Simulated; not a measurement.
# Mg7VO8: which magnetic state does the SCF reach?, part 3 of 3

How much does the result for Mg7VO8 depend on the starting moments? The same cell is run from several starts. System: Mg7VO8, a small unrelaxed supercell with one substitutional d or f atom; the cell holds 16 atoms. One Mg of COD entry 1000053 is replaced by V, with no charge compensation.

DFT PBE, PAW, plane waves, scalar-relativistic.

## (4) Spin on, no moments given (the program may seed its own), plain SCF

input.yaml

```yaml
crystal:
  lattice:
    - [0.0, 4.217, 4.217]
    - [4.217, 0.0, 4.217]
    - [4.217, 4.217, 0.0]
  atoms:
    - { symbol: Mg, position: [0.9972032, 0.00580329, 0.00183386] }
    - { symbol: Mg, position: [0.00033198, 0.00309972, 0.48633052] }
    - { symbol: Mg, position: [0.00489931, 0.50844878, 0.99987865] }
    - { symbol: Mg, position: [0.98967498, 0.51490756, 0.50107175] }
    - { symbol: Mg, position: [0.50806369, 0.99694746, 0.99400314] }
    - { symbol: Mg, position: [0.50629632, 0.99859127, 0.49661427] }
    - { symbol: Mg, position: [0.50871522, 0.50604773, 0.98722438] }
    - { symbol: V, position: [0.49806346, 0.50328184, 0.50259187] }
    - { symbol: O, position: [0.25320814, 0.25293138, 0.25247801] }
    - { symbol: O, position: [0.24296332, 0.25373806, 0.75939949] }
    - { symbol: O, position: [0.25119346, 0.7598921, 0.24586706] }
    - { symbol: O, position: [0.26167961, 0.74523009, 0.74993186] }
    - { symbol: O, position: [0.7588333, 0.25774956, 0.24578875] }
    - { symbol: O, position: [0.74265393, 0.24561696, 0.76026856] }
    - { symbol: O, position: [0.75531932, 0.7370609, 0.25329756] }
    - { symbol: O, position: [0.74432165, 0.74229957, 0.7594866] }
hamiltonian:
  xc: pbe
  pseudopotentials: { kind: paw }
basis:
  ecutwfc: 420
kpoints:
  mp_grid: { grid: [2, 2, 2] }
scf:
  occupations: { method: fermi_dirac, width: 0.05 }
  lower_state_search: "off"
output:
  forces: true
  stress: true
  write_density: true
  write_potential: true
  elf: true
  volumetric_format: npy
magnetization:
  spin_polarized: true
```

The run is started by

```console
> dft run input.yaml --threads 4 --pin off --max-ram 9216MiB --backend cpu --events-out ev --progress --plain --runs-dir out
```

Log (excerpt; [...] marks lines left out):

```text
band count auto-derived: 83 (N_el = 131.0; filled up to band 66; 82 by the electrons, moments and atoms)
[... 26 lines as in an earlier run ...]
SCF iter   1: F=—  HF=-20939.571631 eV  |F-HF|=—  |Δ(HF+E_count)|=         —  Δρ=5.26e-2 (↑5.26e-2 ↓5.26e-2)  dr2=1.70e1  dr2_m=0.00e0  M=0.000 μB ∫|m|=0.000 μB  β_m=0.30  ethr=3.10e-3  ⟨swp⟩=5.5  Hψ=2469  notcnv=0  defer=23
[...]
SCF converged after 14 iterations
Magnetization: 2.9999 μB (66.9999 up, 64.0001 down)
Absolute magnetization: 3.1239 μB (∫|ρ↑−ρ↓|, with the PAW one-centre terms)
Spin contamination: 0.0074 ħ² per cell (⟨S²⟩ above its minimum at these occupations)
[...]
Free energy (F): -20938.783224 eV
[...]
E sigma→0 (E₀):  -20938.782802 eV
Entropy (-TS):   -0.000845 eV (-0.053 meV/atom)
Fermi energy:    13.148658 eV
[... 43 lines left out: energy terms, forces, stress, bands ...]
```

Wall time 4.3 s (4 threads of Arm Neoverse V2, shared host); peak memory 0.63 GiB.

This is the state of step 2 again (ferromagnetic), after 14 iterations.

## (5) Usual moment, default search for lower states

input.yaml: that of step 4 with these lines changed.

```diff
@@ -13,3 +13,3 @@
     - { symbol: Mg, position: [0.50871522, 0.50604773, 0.98722438] }
-    - { symbol: V, position: [0.49806346, 0.50328184, 0.50259187] }
+    - { symbol: V, position: [0.49806346, 0.50328184, 0.50259187], spin: 2.0 }
     - { symbol: O, position: [0.25320814, 0.25293138, 0.25247801] }
@@ -22,2 +22,4 @@
     - { symbol: O, position: [0.74432165, 0.74229957, 0.7594866] }
+magnetization:
+  spin_polarized: true
 hamiltonian:
@@ -31,3 +33,2 @@
   occupations: { method: fermi_dirac, width: 0.05 }
-  lower_state_search: "off"
 output:
@@ -39,3 +40 @@
   volumetric_format: npy
-magnetization:
-  spin_polarized: true
```

The run is started by

```console
> dft run input.yaml --threads 4 --pin off --max-ram 9216MiB --backend cpu --events-out ev --progress --plain --runs-dir out
```

Log (excerpt; [...] marks lines left out):

```text
[... 25 lines as in an earlier run ...]
Starting moments: Σ|m| = 2 μB on 1 of 16 sites
[... 2 lines as in an earlier run ...]
SCF iter   1: F=—  HF=-20938.213522 eV  |F-HF|=—  |Δ(HF+E_count)|=         —  Δρ=6.40e-2 (↑6.40e-2 ↓3.46e-2)  dr2=7.85e0  dr2_m=1.17e0  M=3.000 μB ∫|m|=3.117 μB  β_m=0.30  ethr=3.10e-3  ⟨swp⟩=5.5  Hψ=4988  notcnv=0  defer=40
[...]
[... 1 line as in an earlier run ...]
[...]
SCF converged after 11 iterations
Magnetization: 2.9999 μB (66.9999 up, 64.0001 down)
Absolute magnetization: 3.1239 μB (∫|ρ↑−ρ↓|, with the PAW one-centre terms)
Spin contamination: 0.0074 ħ² per cell (⟨S²⟩ above its minimum at these occupations)
[...]
Free energy (F): -20938.783224 eV
[...]
E sigma→0 (E₀):  -20938.782801 eV
Entropy (-TS):   -0.000845 eV (-0.053 meV/atom)
Fermi energy:    13.148715 eV
[... 43 lines left out: energy terms, forces, stress, bands ...]
```

It took 5.1 s on 4 threads of Arm Neoverse V2, shared host; peak memory 0.66 GiB.

This is the state of step 2 again (ferromagnetic), after 11 iterations.

## (6) Usual moment scaled by 0.03, plain SCF

input.yaml: that of step 5 with these lines changed.

```diff
@@ -13,3 +13,3 @@
     - { symbol: Mg, position: [0.50871522, 0.50604773, 0.98722438] }
-    - { symbol: V, position: [0.49806346, 0.50328184, 0.50259187], spin: 2.0 }
+    - { symbol: V, position: [0.49806346, 0.50328184, 0.50259187], spin: 0.06 }
     - { symbol: O, position: [0.25320814, 0.25293138, 0.25247801] }
@@ -33,2 +33,3 @@
   occupations: { method: fermi_dirac, width: 0.05 }
+  lower_state_search: "off"
 output:
@@ -36,5 +37 @@
   stress: true
-  write_density: true
-  write_potential: true
-  elf: true
-  volumetric_format: npy
```

The run is started by

```console
> dft run input.yaml --threads 4 --pin off --max-ram 9216MiB --backend cpu --events-out ev --progress --plain --runs-dir out
```

Log (excerpt; [...] marks lines left out):

```text
[... 25 lines as in an earlier run ...]
Starting moments: Σ|m| = 0.06 μB on 1 of 16 sites
[... 2 lines as in an earlier run ...]
SCF iter   1: F=—  HF=-20939.573176 eV  |F-HF|=—  |Δ(HF+E_count)|=         —  Δρ=5.59e-2 (↑5.59e-2 ↓4.94e-2)  dr2=1.70e1  dr2_m=2.97e-2  M=0.275 μB ∫|m|=0.277 μB  β_m=1.00  ethr=3.10e-3  ⟨swp⟩=5.5  Hψ=4880  notcnv=0  defer=38
[...]
[... 1 line as in an earlier run ...]
[...]
SCF converged after 14 iterations
Magnetization: 2.9999 μB (66.9999 up, 64.0001 down)
Absolute magnetization: 3.1239 μB (∫|ρ↑−ρ↓|, with the PAW one-centre terms)
Spin contamination: 0.0074 ħ² per cell (⟨S²⟩ above its minimum at these occupations)
[...]
Free energy (F): -20938.783224 eV
[...]
E sigma→0 (E₀):  -20938.782802 eV
Entropy (-TS):   -0.000845 eV (-0.053 meV/atom)
Fermi energy:    13.148655 eV
[... 38 lines left out: energy terms, forces, stress ...]
```

It took 3.5 s on 4 threads of Arm Neoverse V2, shared host; peak memory 0.62 GiB.

This is the state of step 2 again (ferromagnetic), after 14 iterations.

## (7) The moments typed in its input, standard search for lower states

input.yaml: that of step 6 with these lines changed.

```diff
@@ -13,3 +13,3 @@
     - { symbol: Mg, position: [0.50871522, 0.50604773, 0.98722438] }
-    - { symbol: V, position: [0.49806346, 0.50328184, 0.50259187], spin: 0.06 }
+    - { symbol: V, position: [0.49806346, 0.50328184, 0.50259187], spin: 2.0 }
     - { symbol: O, position: [0.25320814, 0.25293138, 0.25247801] }
@@ -33,3 +33,3 @@
   occupations: { method: fermi_dirac, width: 0.05 }
-  lower_state_search: "off"
+  lower_state_search: standard
 output:
```

The run is started by

```console
> dft run input.yaml --threads 4 --pin off --max-ram 9216MiB --backend cpu --events-out ev --progress --plain --runs-dir out
```

Log (excerpt; [...] marks lines left out):

```text
the run goes by scf.lower_state_search standard: where its kind and settings allow, a search for a lower-energy state can add stability tests and further SCF calculations, which can take several times, in some runs tens of times, as long as the SCF (see the manual's entry of the key); [...]
[... 25 lines as in an earlier run ...]
Starting moments: Σ|m| = 2 μB on 1 of 16 sites
[... 2 lines as in an earlier run ...]
[...]
SCF converged after 11 iterations
Magnetization: 2.9999 μB (66.9999 up, 64.0001 down)
Absolute magnetization: 3.1239 μB (∫|ρ↑−ρ↓|, with the PAW one-centre terms)
Spin contamination: 0.0074 ħ² per cell (⟨S²⟩ above its minimum at these occupations)
[...]
Free energy (F): -20938.783224 eV
[...]
E sigma→0 (E₀):  -20938.782801 eV
Entropy (-TS):   -0.000845 eV (-0.053 meV/atom)
Fermi energy:    13.148715 eV
[... 38 lines left out: energy terms, forces, stress ...]
```

Run time: 3.6 s. Hardware: 4 threads of Arm Neoverse V2, shared host; peak memory 0.65 GiB.

This is the state of step 2 again (ferromagnetic), after 11 iterations.

## (8) Moments + scaled by 0.65, plain SCF

input.yaml: that of step 7 with these lines changed.

```diff
@@ -13,3 +13,3 @@
     - { symbol: Mg, position: [0.50871522, 0.50604773, 0.98722438] }
-    - { symbol: V, position: [0.49806346, 0.50328184, 0.50259187], spin: 2.0 }
+    - { symbol: V, position: [0.49806346, 0.50328184, 0.50259187], spin: 1.3 }
     - { symbol: O, position: [0.25320814, 0.25293138, 0.25247801] }
@@ -33,3 +33,3 @@
   occupations: { method: fermi_dirac, width: 0.05 }
-  lower_state_search: standard
+  lower_state_search: "off"
 output:
```

The run is started by

```console
> dft run input.yaml --threads 4 --pin off --max-ram 9216MiB --backend cpu --events-out ev --progress --plain --runs-dir out
```

Log (excerpt; [...] marks lines left out):

```text
[... 25 lines as in an earlier run ...]
Starting moments: Σ|m| = 1.3 μB on 1 of 16 sites
[... 2 lines as in an earlier run ...]
SCF iter   1: F=—  HF=-20940.179361 eV  |F-HF|=—  |Δ(HF+E_count)|=         —  Δρ=8.26e-2 (↑8.26e-2 ↓3.70e-2)  dr2=1.62e1  dr2_m=1.92e0  M=2.988 μB ∫|m|=3.059 μB  β_m=1.00  ethr=3.10e-3  ⟨swp⟩=5.6  Hψ=4973  notcnv=0  defer=40
[...]
[... 1 line as in an earlier run ...]
[...]
SCF converged after 13 iterations
Magnetization: 2.9999 μB (66.9999 up, 64.0001 down)
Absolute magnetization: 3.1239 μB (∫|ρ↑−ρ↓|, with the PAW one-centre terms)
Spin contamination: 0.0074 ħ² per cell (⟨S²⟩ above its minimum at these occupations)
[...]
Free energy (F): -20938.783224 eV
[...]
E sigma→0 (E₀):  -20938.782801 eV
Entropy (-TS):   -0.000845 eV (-0.053 meV/atom)
Fermi energy:    13.148691 eV
[... 38 lines left out: energy terms, forces, stress ...]
```

Wall time 3.5 s (4 threads of Arm Neoverse V2, shared host); peak memory 0.62 GiB.

The run ends in the same state as step 2 (ferromagnetic); it took 13 iterations.

## (9) The runs side by side

| step | iterations | state | moments of V8 (μB) | total (μB) | gap (eV) | pressure (GPa) | above lowest (meV/atom) |
| --- | --- | --- | --- | --- | --- | --- | --- |
| 2 | 14 | 1 | 2.07 | 3.00 | 0.53 | 6.8 | 0.0 |
| 3 | 12 | 2 | 0.00 | 0.00 | none | 5.7 | 90.0 |
| 4 | 14 | 1 | 2.07 | 3.00 | 0.53 | 6.8 | 0.0 |
| 5 | 11 | 1 | 2.07 | 3.00 | 0.53 | 6.8 | 0.0 |
| 6 | 14 | 1 | 2.07 | 3.00 | 0.53 | 6.8 | 0.0 |
| 7 | 11 | 1 | 2.07 | 3.00 | 0.53 | 6.8 | 0.0 |
| 8 | 13 | 1 | 2.07 | 3.00 | 0.53 | 6.8 | 0.0 |

States are numbered from the lowest. Starts by step: 2 usual moment, plain SCF; 3 no spin polarisation; 4 spin on, no moments given (the program may seed its own), plain SCF; 5 usual moment, default search for lower states; 6 usual moment scaled by 0.03, plain SCF; 7 the moments typed in its input, standard search for lower states; 8 moments + scaled by 0.65, plain SCF.

The 7 runs of this session took 27 s in all, from 2.7 s to 5.1 s each.

Decimal logarithm of the largest residual (eV) by iteration, counted through all cycles of a run:

| iteration | step 2 | step 3 | step 4 | step 5 | step 6 | step 7 | step 8 |
| --- | --- | --- | --- | --- | --- | --- | --- |
| 1 | 1.2 | -0.6 | 1.2 | 0.9 | 1.2 | 0.9 | 1.2 |
| 2 | 0.4 | -1.1 | 0.6 | 0.5 | 0.6 | 0.5 | 0.4 |
| 3 | -0.1 | -2.2 | 0.0 | -0.6 | 0.2 | -0.6 | 0.0 |
| 4 | -1.1 | -2.5 | 0.6 | -1.6 | -0.7 | -1.6 | -1.1 |
| 5 | -2.1 | -3.0 | -0.9 | -2.5 | -1.3 | -2.5 | -2.1 |
| 6 | -2.6 | -3.7 | -1.4 | -3.4 | -1.5 | -3.4 | -2.6 |
| 7 | -3.7 | -4.3 | -2.0 | -4.4 | -2.2 | -4.4 | -3.5 |
| 8 | -3.8 | -3.7 | -2.9 | -4.9 | -2.7 | -4.9 | -4.0 |
| 9 | -4.7 | -5.5 | -3.5 | -6.3 | -3.5 | -6.3 | -3.5 |
| 10 | -5.4 | -5.2 | -4.3 | -6.9 | -4.5 | -6.9 | -5.3 |
| 12 | -6.1 | -7.1 | -5.7 | - | -5.7 | - | -6.8 |
| 13 | -7.1 | - | -6.5 | - | -6.5 | - | -7.9 |
| 14 | -7.5 | - | -7.3 | - | -7.1 | - | - |

## (10) Summary of results

What follows sums up all 3 parts.

```
         quantity                                                      value
  distinct states                                    2 from 7 converged runs
     lowest state                                              ferromagnetic
      its moments                                                 V8 2.07 μB
     total moment                                           3.00 μB per cell
gap on the k-mesh                                                    0.53 eV
         pressure                                                    6.8 GPa
    largest force                                                 1.451 eV/Å
       next state  non-magnetic (no spin polarisation), 90.0 meV/atom higher
```

7 runs converged, to 2 different states. Switching spin polarisation off costs 90.0 meV/atom in free energy, smearing entropy included. These are lowest states among those tried, not proven ground states. The cell holds one magnetic atom, so no order but the parallel one can form in it. The mesh is coarse, so energy differences (and at times their sign) aren't converged.
